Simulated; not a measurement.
# TaN: energy over the lattice constants a and c, part 2 of 4

Aim: map the energy of TaN (P-6m2, No. 187; 2 atoms in the cell) over two coordinates, and find its wells, ridges and stiffness.

DFT PBE, scalar-relativistic, plane waves, PAW. Earlier steps stand in the parts before.

## (3) Relaxing cell and atoms

input.yaml

```yaml
crystal:
  lattice:
    - [2.9379988584, 0.0, 0.0]
    - [-1.4689994292, 2.5443816477, 0.0]
    - [0.0, 0.0, 2.883]
  atoms:
    - { symbol: Ta, position: [0.3333333333, 0.6666666667, 0.5] }
    - { symbol: "N", position: [0.0, 0.0, 0.0] }
basis:
  ecutwfc: 520.0
kpoints:
  mp_grid: { grid: [18, 18, 14] }
hamiltonian:
  xc: pbe
scf:
  occupations: { method: gaussian, width: 0.1 }
output:
  forces: true
  stress: true
  eigenvalues: true
  write_density: true
  write_potential: true
  elf: true
  volumetric_format: npy
relax:
  adjacent_minimum: "off"
  f_tol: 0.005
  max_steps: 80
  cell: { stress_tol: 0.05 }
```

On the command line:

```bash
dft run input.yaml --threads 1 --pin off --max-ram 2048MiB --backend cpu --events-out ev --progress --plain --runs-dir out
```

Output:

```text
Warning: RAYON_NUM_THREADS=1 ignored (pool sized by the plan → 1); use --threads N
Engine: dft, aarch64-unknown-linux-gnu
Pseudopotentials: kind: paw
Pseudopotential: Ta, paw, valence charge 13, recommended cutoff 420 eV (normal), Ta.paw
Pseudopotential: N, paw, valence charge 5, recommended cutoff 420 eV (normal), N.paw
Functional definition: PBE
  parameter kappa = 0.804
  parameter beta = 0.06672455060314922
  exchange = pbe_x(kappa = kappa, mu = beta*pi^2/3)
  correlation = pbe_c(beta = beta)
Crystal: 2 atoms, lattice volume = 21.552 Å³
Basis set: ecut = 520 eV, 599 PW (Γ), exchange–correlation on 48×48×48 points (8 copies of the dense FFT grid, shifted against one another)
Bands: 13, of which v1, the nominal top of the filled ones, is band 9 counted from 1 (8 counted from 0)
Symmetry: 12 space group operations
Space group: P-6m2 (ITA 187), of the structure as read, at distance tolerance 2.8e-5 Å
k-points: 296 of 4536 (time reversal used)
Non-local potential: Ta, projectors of the file, l = 0: 3, l = 1: 2, l = 2: 2, l = 3: 1
Non-local potential: N, projectors of the file, l = 0: 2, l = 1: 2, l = 2: 1
PAW form: soft (Blöchl's): semilocal exchange-correlation on the pseudo side does not see the compensation charge
PAW one-centre angular grid: Ta, 590 points (default); XC on 64 Gauss nodes
PAW one-centre angular grid: N, 110 points (default); XC on 64 Gauss nodes
Initial density: superposition of atomic densities (neutral atoms: chi_scale 0, normalization atom), corrected by the library's trained network
Initial wavefunctions: pseudopotential atomic-orbital guess
Functional: x = pbe(κ = 0.804, μ = 0.2195149727645171), c = pbe(β = 0.06672455060314922)
SCF iter   1: F=—  HF=-10318.528168 eV  |F-HF|=—  |Δ(HF+E_count)|=         —  Δρ=7.99e-3  dr2=5.92e-3  ethr=1.77e-3  ⟨swp⟩=5.8  Hψ=19489  notcnv=0
preconditioner: auto → none  [metal: Δε(μ)=0.068 eV  Ē_g=11.041 eV  σ=0.100 eV  W_gap=0.37  n_scr=8 (ndim 8)  ℏωp=25.3 eV  f_vac=0.000  D(μ)=0.05/eV (n_scr^D=0)  sad-step TF]
SCF iter   2: F=—  HF=-10318.529789 eV  |F-HF|=—  |Δ(HF+E_count)|=   1.62e-3  Δρ=4.92e-3  dr2=2.93e-3  ethr=3.29e-5  ⟨swp⟩=1.9  Hψ=7007  notcnv=0
SCF iter   3: F=—  HF=-10318.530144 eV  |F-HF|=—  |Δ(HF+E_count)|=   3.55e-4  Δρ=7.91e-4  dr2=4.85e-5  ethr=1.63e-5  ⟨swp⟩=2.4  Hψ=5785  notcnv=0
SCF iter   4: F=—  HF=-10318.530130 eV  |F-HF|=—  |Δ(HF+E_count)|=   1.38e-5  Δρ=1.15e-4  dr2=2.05e-6  ethr=2.70e-7  ⟨swp⟩=2.0  Hψ=6433  notcnv=0
iter 5 did not close the SCF: its close was put off for the readings that it lacked (scf_convergence_deferred on its scf_iter line)
SCF iter   5: F=-10318.530130 eV  HF=-10318.530130 eV  |F-HF|=4.41e-8  |Δ(HF+E_count)|=   3.44e-7  Δρ=2.09e-5  dr2=8.66e-8  ethr=1.14e-8  ⟨swp⟩=2.7  Hψ=5846  notcnv=0
SCF iter   6: F=-10318.530130 eV  HF=-10318.530130 eV  |F-HF|=7.02e-10  |Δ(HF+E_count)|=   1.79e-9  Δρ=5.17e-6  dr2=2.84e-9  ethr=4.81e-10  ⟨swp⟩=6.7  Hψ=23492  notcnv=0
SCF 1 converged in 6 iterations: F = -10318.530130 eV  dr2 = 2.84e-9
relax step   1: F+E_penalty+E_count = -10318.53013010 eV  Δ(F+E_penalty+E_count) = +0.000e0 eV  max|allowed force component| = 1.850e-17 eV/Å  Δτ_max = 0.0000 Å  P = +4.691 GPa  Ω = 21.552 Å³  (6 SCF iters, dr2 threshold 1.00e-7 eV, accepted)
Crystal: 2 atoms, lattice volume = 21.999 Å³
Basis set: ecut = 520 eV, 611 PW (Γ), exchange–correlation on 48×48×48 points (8 copies of the dense FFT grid, shifted against one another)
Initial density: handed on by an earlier stage of this run
Initial wavefunctions: those handed on with the density
iter 1 solved again at ethr=8.54e-6 eV; its pass at ethr=3.10e-3 eV (dr2=1.54e-3 eV) is discarded
SCF iter   1: F=—  HF=-10318.533368 eV  |F-HF|=—  |Δ(HF+E_count)|=         —  Δρ=2.68e-3  dr2=1.37e-3  ethr=8.54e-6  ⟨swp⟩=2.0  Hψ=24052  notcnv=0
preconditioner: auto → none  [metal: Δε(μ)=0.068 eV  Ē_g=10.870 eV  σ=0.100 eV  W_gap=0.37  n_scr=8 (ndim 8)  ℏωp=25.0 eV  f_vac=0.000  D(μ)=0.05/eV (n_scr^D=0)]
SCF iter   2: F=—  HF=-10318.533063 eV  |F-HF|=—  |Δ(HF+E_count)|=   3.05e-4  Δρ=7.57e-4  dr2=1.09e-4  ethr=7.59e-6  ⟨swp⟩=2.1  Hψ=4938  notcnv=0
SCF iter   3: F=—  HF=-10318.533054 eV  |F-HF|=—  |Δ(HF+E_count)|=   8.28e-6  Δρ=1.69e-4  dr2=3.55e-6  ethr=6.07e-7  ⟨swp⟩=2.0  Hψ=4886  notcnv=0
iter 4 did not close the SCF: its close was put off for the readings that it lacked (scf_convergence_deferred on its scf_iter line)
SCF iter   4: F=-10318.533056 eV  HF=-10318.533056 eV  |F-HF|=8.04e-8  |Δ(HF+E_count)|=   1.85e-6  Δρ=2.56e-5  dr2=1.25e-7  ethr=1.97e-8  ⟨swp⟩=2.2  Hψ=5468  notcnv=0
iter 5 did not close the SCF: its close was put off for the readings that it lacked (scf_convergence_deferred on its scf_iter line)
SCF iter   5: F=-10318.533056 eV  HF=-10318.533056 eV  |F-HF|=4.54e-9  |Δ(HF+E_count)|=   3.83e-8  Δρ=6.09e-6  dr2=7.37e-9  ethr=6.94e-10  ⟨swp⟩=2.3  Hψ=5915  notcnv=0
SCF iter   6: F=-10318.533056 eV  HF=-10318.533056 eV  |F-HF|=8.73e-11  |Δ(HF+E_count)|=   2.24e-9  Δρ=9.02e-7  dr2=1.22e-10  ethr=4.09e-11  ⟨swp⟩=6.0  Hψ=21545  notcnv=0
SCF 2 converged in 6 iterations: F = -10318.533056 eV  dr2 = 1.22e-10
relax step   2: F+E_penalty+E_count = -10318.53305630 eV  Δ(F+E_penalty+E_count) = -2.926e-3 eV  max|allowed force component| = 3.701e-17 eV/Å  Δτ_max = 0.0000 Å  P = -2.313 GPa  Ω = 21.999 Å³  energy of the carried Pulay correction = -2.339e-5 eV  (6 SCF iters, dr2 threshold 2.00e-7 eV, accepted)
Crystal: 2 atoms, lattice volume = 21.848 Å³
iter 1 solved again at ethr=1.19e-6 eV; its pass at ethr=3.10e-3 eV (dr2=2.13e-4 eV) is discarded
SCF iter   1: F=—  HF=-10318.534181 eV  |F-HF|=—  |Δ(HF+E_count)|=         —  Δρ=1.13e-3  dr2=2.52e-4  ethr=1.19e-6  ⟨swp⟩=2.0  Hψ=24316  notcnv=0
preconditioner: auto → none  [metal: Δε(μ)=0.065 eV  Ē_g=10.932 eV  σ=0.100 eV  W_gap=0.35  n_scr=8 (ndim 8)  ℏωp=25.1 eV  f_vac=0.000  D(μ)=0.05/eV (n_scr^D=0)]
SCF iter   2: F=—  HF=-10318.534108 eV  |F-HF|=—  |Δ(HF+E_count)|=   7.32e-5  Δρ=3.50e-4  dr2=1.86e-5  ethr=1.19e-6  ⟨swp⟩=2.4  Hψ=5542  notcnv=0
SCF iter   3: F=—  HF=-10318.534101 eV  |F-HF|=—  |Δ(HF+E_count)|=   6.43e-6  Δρ=7.67e-5  dr2=5.40e-7  ethr=1.03e-7  ⟨swp⟩=2.3  Hψ=5206  notcnv=0
iter 4 did not close the SCF: its close was put off for the readings that it lacked (scf_convergence_deferred on its scf_iter line)
SCF iter   4: F=-10318.534102 eV  HF=-10318.534102 eV  |F-HF|=2.92e-9  |Δ(HF+E_count)|=   3.14e-7  Δρ=6.92e-6  dr2=6.26e-9  ethr=3.00e-9  ⟨swp⟩=2.5  Hψ=5440  notcnv=0
iter 5 did not close the SCF: its close was put off for the readings that it lacked (scf_convergence_deferred on its scf_iter line)
SCF iter   5: F=-10318.534102 eV  HF=-10318.534102 eV  |F-HF|=9.09e-12  |Δ(HF+E_count)|=   1.68e-9  Δρ=8.03e-7  dr2=9.49e-11  ethr=3.48e-11  ⟨swp⟩=2.2  Hψ=6166  notcnv=0
SCF iter   6: F=-10318.534102 eV  HF=-10318.534102 eV  |F-HF|=3.64e-12  |Δ(HF+E_count)|=  1.09e-11  Δρ=1.53e-7  dr2=1.99e-12  ethr=1.00e-12  ⟨swp⟩=4.8  Hψ=18750  notcnv=0
SCF 3 converged in 6 iterations: F = -10318.534102 eV  dr2 = 1.99e-12
relax step   3: F+E_penalty+E_count = -10318.53410168 eV  Δ(F+E_penalty+E_count) = -1.045e-3 eV  max|allowed force component| = 3.701e-17 eV/Å  Δτ_max = 0.0000 Å  P = -0.152 GPa  Ω = 21.848 Å³  energy of the carried Pulay correction = -1.559e-5 eV  (6 SCF iters, dr2 threshold 2.00e-7 eV, accepted)
Crystal: 2 atoms, lattice volume = 21.840 Å³
iter 1 solved again at ethr=1.57e-7 eV; its pass at ethr=3.10e-3 eV (dr2=2.82e-5 eV) is discarded
SCF iter   1: F=—  HF=-10318.534392 eV  |F-HF|=—  |Δ(HF+E_count)|=         —  Δρ=4.64e-4  dr2=4.40e-5  ethr=1.57e-7  ⟨swp⟩=2.2  Hψ=23767  notcnv=0
preconditioner: auto → none  [metal: Δε(μ)=0.067 eV  Ē_g=10.939 eV  σ=0.100 eV  W_gap=0.37  n_scr=8 (ndim 8)  ℏωp=25.1 eV  f_vac=0.000  D(μ)=0.05/eV (n_scr^D=0)]
SCF iter   2: F=—  HF=-10318.534373 eV  |F-HF|=—  |Δ(HF+E_count)|=   1.97e-5  Δρ=1.53e-4  dr2=3.06e-6  ethr=1.57e-7  ⟨swp⟩=2.9  Hψ=6325  notcnv=0
iter 3 did not close the SCF: its close was put off for the readings that it lacked (scf_convergence_deferred on its scf_iter line)
SCF iter   3: F=-10318.534372 eV  HF=-10318.534372 eV  |F-HF|=4.43e-8  |Δ(HF+E_count)|=   5.25e-7  Δρ=3.21e-5  dr2=5.74e-8  ethr=1.70e-8  ⟨swp⟩=2.4  Hψ=5411  notcnv=0
iter 4 did not close the SCF: its close was put off for the readings that it lacked (scf_convergence_deferred on its scf_iter line)
SCF iter   4: F=-10318.534372 eV  HF=-10318.534372 eV  |F-HF|=3.66e-10  |Δ(HF+E_count)|=   5.13e-8  Δρ=2.41e-6  dr2=4.23e-10  ethr=3.19e-10  ⟨swp⟩=2.5  Hψ=5797  notcnv=0
iter 5 did not close the SCF: its close was put off for the readings that it lacked (scf_convergence_deferred on its scf_iter line)
SCF iter   5: F=-10318.534372 eV  HF=-10318.534372 eV  |F-HF|=7.28e-12  |Δ(HF+E_count)|=  4.51e-10  Δρ=2.12e-7  dr2=2.89e-12  ethr=2.35e-12  ⟨swp⟩=2.4  Hψ=6079  notcnv=0
SCF iter   6: F=-10318.534372 eV  HF=-10318.534372 eV  |F-HF|=3.64e-12  |Δ(HF+E_count)|=  1.82e-12  Δρ=1.56e-8  dr2=2.55e-14  ethr=1.00e-12  ⟨swp⟩=4.1  Hψ=15630  notcnv=0
SCF 4 converged in 6 iterations: F = -10318.534372 eV  dr2 = 2.55e-14
relax step   4: F+E_penalty+E_count = -10318.53437215 eV  Δ(F+E_penalty+E_count) = -2.705e-4 eV  max|allowed force component| = 1.110e-16 eV/Å  Δτ_max = 0.0000 Å  P = +0.049 GPa  Ω = 21.840 Å³  energy of the carried Pulay correction = -1.513e-5 eV  (6 SCF iters, dr2 threshold 2.00e-7 eV, accepted)
Crystal: 2 atoms, lattice volume = 21.843 Å³
iter 1 solved again at ethr=8.70e-10 eV; its pass at ethr=3.10e-3 eV (dr2=1.57e-7 eV) is discarded
SCF iter   1: F=—  HF=-10318.534377 eV  |F-HF|=—  |Δ(HF+E_count)|=         —  Δρ=3.01e-5  dr2=1.79e-7  ethr=8.70e-10  ⟨swp⟩=2.0  Hψ=23652  notcnv=0
preconditioner: auto → none  [metal: Δε(μ)=0.067 eV  Ē_g=10.937 eV  σ=0.100 eV  W_gap=0.36  n_scr=8 (ndim 8)  ℏωp=25.1 eV  f_vac=0.000  D(μ)=0.05/eV (n_scr^D=0)]
iter 2 did not close the SCF: its close was put off for the readings that it lacked (scf_convergence_deferred on its scf_iter line)
SCF iter   2: F=-10318.534373 eV  HF=-10318.534373 eV  |F-HF|=5.14e-9  |Δ(HF+E_count)|=   4.11e-6  Δρ=9.29e-6  dr2=1.29e-8  ethr=8.70e-10  ⟨swp⟩=2.3  Hψ=5398  notcnv=0
iter 3 did not close the SCF: its close was put off for the readings that it lacked (scf_convergence_deferred on its scf_iter line)
SCF iter   3: F=-10318.534373 eV  HF=-10318.534373 eV  |F-HF|=1.71e-10  |Δ(HF+E_count)|=   1.85e-9  Δρ=2.02e-6  dr2=3.36e-10  ethr=7.16e-11  ⟨swp⟩=2.2  Hψ=5036  notcnv=0
iter 4 did not close the SCF: its close was put off for the readings that it lacked (scf_convergence_deferred on its scf_iter line)
SCF iter   4: F=-10318.534373 eV  HF=-10318.534373 eV  |F-HF|=1.82e-12  |Δ(HF+E_count)|=  2.24e-10  Δρ=2.64e-7  dr2=9.38e-12  ethr=1.87e-12  ⟨swp⟩=2.5  Hψ=5975  notcnv=0
iter 5 did not close the SCF: its close was put off for the readings that it lacked (scf_convergence_deferred on its scf_iter line)
SCF iter   5: F=-10318.534373 eV  HF=-10318.534373 eV  |F-HF|=3.64e-12  |Δ(HF+E_count)|=  1.82e-12  Δρ=3.52e-8  dr2=1.35e-13  ethr=1.00e-12  ⟨swp⟩=1.0  Hψ=3848  notcnv=0
SCF iter   6: F=-10318.534373 eV  HF=-10318.534373 eV  |F-HF|=3.64e-12  |Δ(HF+E_count)|=  7.28e-12  Δρ=7.62e-9  dr2=1.13e-14  ethr=1.00e-12  ⟨swp⟩=3.9  Hψ=14804  notcnv=0
SCF 5 converged in 6 iterations: F = -10318.534373 eV  dr2 = 1.13e-14
relax step   5: F+E_penalty+E_count = -10318.53437319 eV  Δ(F+E_penalty+E_count) = -1.036e-6 eV  max|allowed force component| = 2.776e-17 eV/Å  Δτ_max = 0.0000 Å  P = -0.001 GPa  Ω = 21.843 Å³  energy of the carried Pulay correction = -1.529e-5 eV  (6 SCF iters, accepted)
Initial wavefunctions: pseudopotential atomic-orbital guess (no wavefunctions were taken with the density)
iter 1 solved again at ethr=1.18e-7 eV; its pass at ethr=3.10e-3 eV (dr2=2.13e-5 eV) is discarded
SCF iter   1: F=—  HF=-10318.534385 eV  |F-HF|=—  |Δ(HF+E_count)|=         —  Δρ=9.21e-5  dr2=3.20e-8  ethr=1.18e-7  ⟨swp⟩=3.2  Hψ=30795  notcnv=0
SCF iter   2: F=—  HF=-10318.534386 eV  |F-HF|=—  |Δ(HF+E_count)|=   1.17e-6  Δρ=4.61e-5  dr2=8.08e-9  ethr=1.78e-10  ⟨swp⟩=2.2  Hψ=6209  notcnv=0
SCF iter   3: F=—  HF=-10318.534388 eV  |F-HF|=—  |Δ(HF+E_count)|=   1.57e-6  Δρ=1.15e-6  dr2=1.92e-10  ethr=4.49e-11  ⟨swp⟩=1.0  Hψ=3848  notcnv=0
iter 4 did not close the SCF: its close was put off for the readings that it lacked (scf_convergence_deferred on its scf_iter line)
SCF iter   4: F=-10318.534388 eV  HF=-10318.534388 eV  |F-HF|=7.28e-12  |Δ(HF+E_count)|=  3.71e-10  Δρ=2.60e-7  dr2=1.31e-11  ethr=1.06e-12  ⟨swp⟩=2.8  Hψ=6200  notcnv=0
iter 5 did not close the SCF: its close was put off for the readings that it lacked (scf_convergence_deferred on its scf_iter line)
SCF iter   5: F=-10318.534388 eV  HF=-10318.534388 eV  |F-HF|=3.64e-12  |Δ(HF+E_count)|=  1.82e-12  Δρ=8.13e-8  dr2=1.12e-12  ethr=1.00e-12  ⟨swp⟩=1.0  Hψ=3848  notcnv=0
iter 6 did not close the SCF: its close was put off for the readings that it lacked (scf_convergence_deferred on its scf_iter line)
SCF iter   6: F=-10318.534388 eV  HF=-10318.534388 eV  |F-HF|=1.82e-12  |Δ(HF+E_count)|=  1.82e-12  Δρ=3.64e-9  dr2=2.06e-15  ethr=1.00e-12  ⟨swp⟩=1.0  Hψ=3848  notcnv=0
iter 7 did not close the SCF: its close was put off for the readings that it lacked (scf_convergence_deferred on its scf_iter line)
SCF iter   7: F=-10318.534388 eV  HF=-10318.534388 eV  |F-HF|=5.46e-12  |Δ(HF+E_count)|=  1.82e-12  Δρ=1.82e-9  dr2=2.83e-16  ethr=1.00e-12  ⟨swp⟩=1.0  Hψ=3848  notcnv=0
SCF iter   8: F=-10318.534388 eV  HF=-10318.534388 eV  |F-HF|=1.82e-12  |Δ(HF+E_count)|=  5.46e-12  Δρ=5.99e-10  dr2=9.37e-17  ethr=1.00e-12  ⟨swp⟩=2.6  Hψ=11353  notcnv=0
SCF 6 converged in 8 iterations: F = -10318.534388 eV  dr2 = 9.37e-17
relax step   6: F+E_penalty+E_count = -10318.53438756 eV  Δ(F+E_penalty+E_count) = -1.437e-5 eV  max|allowed force component| = 9.252e-18 eV/Å  Δτ_max = 0.0000 Å  P = -0.001 GPa  Ω = 21.843 Å³  stress off target by 1.67e-3 GPa  SCF on the basis re-selected at this cell (its energy is not comparable with the rows above)  (8 SCF iters)
basis re-selected at this cell: Δ(F+E_penalty+E_count) = -1.437e-5 eV, ΔP = -0.001 GPa vs the last step (what re-selecting the basis moved, of the pressure what is left beyond the Pulay correction that the steps carried, after the strain that the cell walked since its last selection, with what the two solves' SCF thresholds leave and, on support functions, any second-order correction that the steps lacked; it is no measure of the basis error at this ecutwfc). This SCF's stress stands 1.67e-3 GPa from its target on what of the cell is left free (relax.cell.stress_tol is 5.00e-2 GPa) and its largest allowed force component is 9.25e-18 eV/Å (relax.f_tol is 5.00e-3 eV/Å): within both
SCF converged after 8 iterations
Free energy (F): -10318.534388 eV
Harris-Foulkes:  -10318.534388 eV  (|F-HF|=1.82e-12)
Internal energy: -10318.534133 eV  (E = F + TS)
E sigma→0 (E₀):  -10318.534261 eV
Entropy (-TS):   -0.000254 eV (-0.127 meV/atom)
Fermi energy:    19.944776 eV
--- Per-component energies (eV) ---
  E_band       = -57.086916
  E_kinetic    = 498.669288
  E_local      = -611.990143  (includes V_loc(G=0)·N_el)
  E_nonlocal   = 59.679014
  E_hartree    = 205.651400
  E_xc         = -279.795382
  E_vxc        = -282.166838  (∫ρ·V_xc dr)
  E_paw        = -8524.151291  (= ΣΔE_a)
  E_vpaw       = -132.581104  (= ΣTr[D̂ρ^β])
  E_aug_tail   = 0.000067  (compensation charges beyond the density's cutoff)
  E_ewald      = -1666.597086
  E_smearing   = -0.000254  (= −TS)
  E_closure    = -0.000000  (closes the sum)
  Σ components = -10318.534388   (vs F -10318.534388, Δ=0.00e0)
--- Forces (eV/Å), atoms counted from 1 ---
  atom   1  Ta     0.00000000     0.00000000     0.00000000
  atom   2  N      0.00000000     0.00000000     0.00000000
  max |Σ_I F_I| component: 1.85e-17 eV/Å
--- Stress (GPa, compression-positive) ---
       -0.001051      -0.000000       0.000000
        0.000000      -0.001051       0.000000
        0.000000       0.000000      -0.001674
  P = ⅓ Tr σ = -0.0013 GPa (-0.013 kbar)
--- Band table (eV; the first three rows and the last of 296) ---
  k-point 0: bands = ["-48.5377", "-14.8866", "-14.6294", "-14.6294", "2.2866", "15.4411", "15.4411", "15.8015", "17.0186", "22.0523", "23.4552", "23.4552", "23.8839"]
  k-point 1: bands = ["-48.5353", "-14.9333", "-14.6256", "-14.6256", "2.3889", "15.3725", "15.4825", "15.4825", "17.3762", "22.2447", "22.7575", "22.7575", "24.3999"]
  k-point 2: bands = ["-48.5288", "-15.0622", "-14.6151", "-14.6151", "2.6821", "14.5098", "15.5999", "15.5999", "18.1057", "21.8680", "21.8680", "22.7505", "24.7419"]
  k-point 295: bands = ["-48.4115", "-15.4831", "-15.2186", "-15.1545", "4.2882", "11.8488", "13.4400", "16.0484", "19.5634", "24.2955", "24.8949", "26.5309", "27.3736"]
--- Relaxed structure (5 steps of the walk, 5 accepted, 1 SCFs on fresh bases) ---
  F+E_penalty+E_count = -10318.53438756 eV   max|allowed force component| = 9.252e-18 eV/Å   (the final SCF, on the basis selected at the relaxed cell)
  cell:  # Å, volume = 21.8426 Å³
    - [2.9502209614700154, 1.0844211929332114e-33, 0.0]
    - [-1.4751104807350077, 2.554966299410385, 0.0]
    - [0.0, 0.0, 2.897774889050946]
  atoms:
    - { symbol: Ta, position: [0.3333333333333333, 0.6666666666666666, 0.49999999999999994] }
    - { symbol: N, position: [1.5407439555097887e-33, -2.775557561562891e-17, 0.0] }
```

Wall time 73 s (1 thread of Arm Neoverse V1, shared host); peak memory 0.44 GiB.

Relaxation path:

```csv
step,energy from step 1 (eV/cell),largest force component (eV/Å),pressure (GPa),volume (Å³)
1,0.0000,0.0000,4.69,21.55
2,-0.0029,0.0000,-2.31,22.00
3,-0.0040,0.0000,-0.15,21.85
4,-0.0042,0.0000,0.05,21.84
5,-0.0042,0.0000,0.00,21.84
6,-0.0043,0.0000,0.00,21.84
```

Step 1 is the start. Step 6 repeats the geometry before it on a plane-wave basis chosen anew for that cell, so its energy need not be comparable with the rows above.

|  | before | after | change |
| --- | --- | --- | --- |
| a (Å) | 2.938 | 2.950 | +0.4 % |
| b (Å) | 2.938 | 2.950 | +0.4 % |
| c (Å) | 2.883 | 2.898 | +0.5 % |
| volume (Å³/atom) | 10.78 | 10.92 | +1.4 % |
| shortest distance (Å) | 2.226 | 2.236 | +0.5 % |
| space group (0.01 Å) | P-6m2 | P-6m2 | same |

The run keeps the 12 symmetry operations of the start, so it could not have lowered the symmetry.

Density in a lattice plane of the grid's cell (edges 2.95 and 2.90 Å, at 0.667 of the third edge), which holds Ta.

Ten even steps from '0' (0.28 e/Å³) to '9' (4.48 e/Å³):
```
000000000000000000000000
000000000000000000000000
000000000000000000000000
000001122211000000000000
000123445443210000000000
001235677765421000000000
012457899987642100000000
013579999999753100000000
024689987899864200000000
024789987899874200000000
024689987899864200000000
013579999999753100000000
012457899987642100000000
001235677765421000000000
000123445443210000000000
000001122211000000000000
000000000000000000000000
000000000000000000000000
000000000000000000000000
000000000000000000000000
```
Columns run along the first of these edges and rows up along the second, over one cell in 24 and 20 even steps from the bottom left corner. Atoms in the plane (fractional): Ta at (0.33, 0.50).

ELF in the same plane.

Ten even steps from '0' (0.02) to '9' (0.75):
```
765332233222335678888888
653222223222223567888887
532222334332222356777776
321124567654211234566654
212357899987532123445443
123578999998753212344432
235789988899875322233322
257998654568997522233322
368987421247898632233322
368987310136898633233323
368987421247898632233322
257998654568997522233322
235789988899875322233322
123578999998753212344432
212357899987532123445443
321124567654211234566654
532222334332222356777776
653222223222223567888887
765332233222335678888888
765433333333345678899988
```
Columns run along the first of these edges and rows up along the second, over one cell in 24 and 20 even steps from the bottom left corner. Atoms in the plane (fractional): Ta at (0.33, 0.50).

Both are smooth fields of the valence electrons: close to the nuclei they are not physical.

Maxima of ELF outside the ion cores: 0.83 in the shell around N, 0.7 Å from N; 0.81 between the atoms, 1.7 Å from Ta.

(Continued in part 3 of 4.)
